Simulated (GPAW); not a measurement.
MnCo, 2 atoms in the cell. The structure is cubic, space group Pm-3m (No. 221). Conventional cell: a = 2.854 Å, b = 2.854 Å, c = 2.854 Å, α = 90.00°, β = 90.00°, γ = 90.00°. Co (site symmetry m-3m) is surrounded by 8 Mn at 2.47 Å. Mn (site symmetry m-3m) is surrounded by 8 Co at 2.47 Å. The cell comes from a database or a generator and needn't be the stable form of this composition.

| Quantity | Value |
| --- | --- |
| Program | GPAW 26.7.0 |
| Task | band structure |
| Functional | PBEsol |
| Potentials or basis | PAW data sets generated in the run's folder for this functional |
| Cutoff | 600 eV |
| Basis | pw |
| k mesh | 9 × 9 × 9 |
| Occupations | fermi-dirac, width 0.05 eV |
| Spin | collinear spin, ferromagnetic start |
| Starting moments | [2.0, 4.0] μB |
| Hubbard terms | Co d U = 3 eV |
| Maxiter | 150 |
| Band path | GXMGRX,MR |
| Band points | 100 |

Potentials or basis: PAW data sets generated in the run's folder for this functional, pw.

The run is started by

```console
$ gpaw-setup -f PBEsol Co Mn
$ OMP_NUM_THREADS=1 python run.py
```

Hardware: 1 thread of Arm Neoverse V1, with other jobs on the host.

Task: Estimate the wall time of this run.

Result: Run time: 100 s on 1 thread of Arm Neoverse V1, on a shared host, peak memory 0.29 GiB. Counts: scf iterations 21, plane waves 792, bands 24, k points 35.
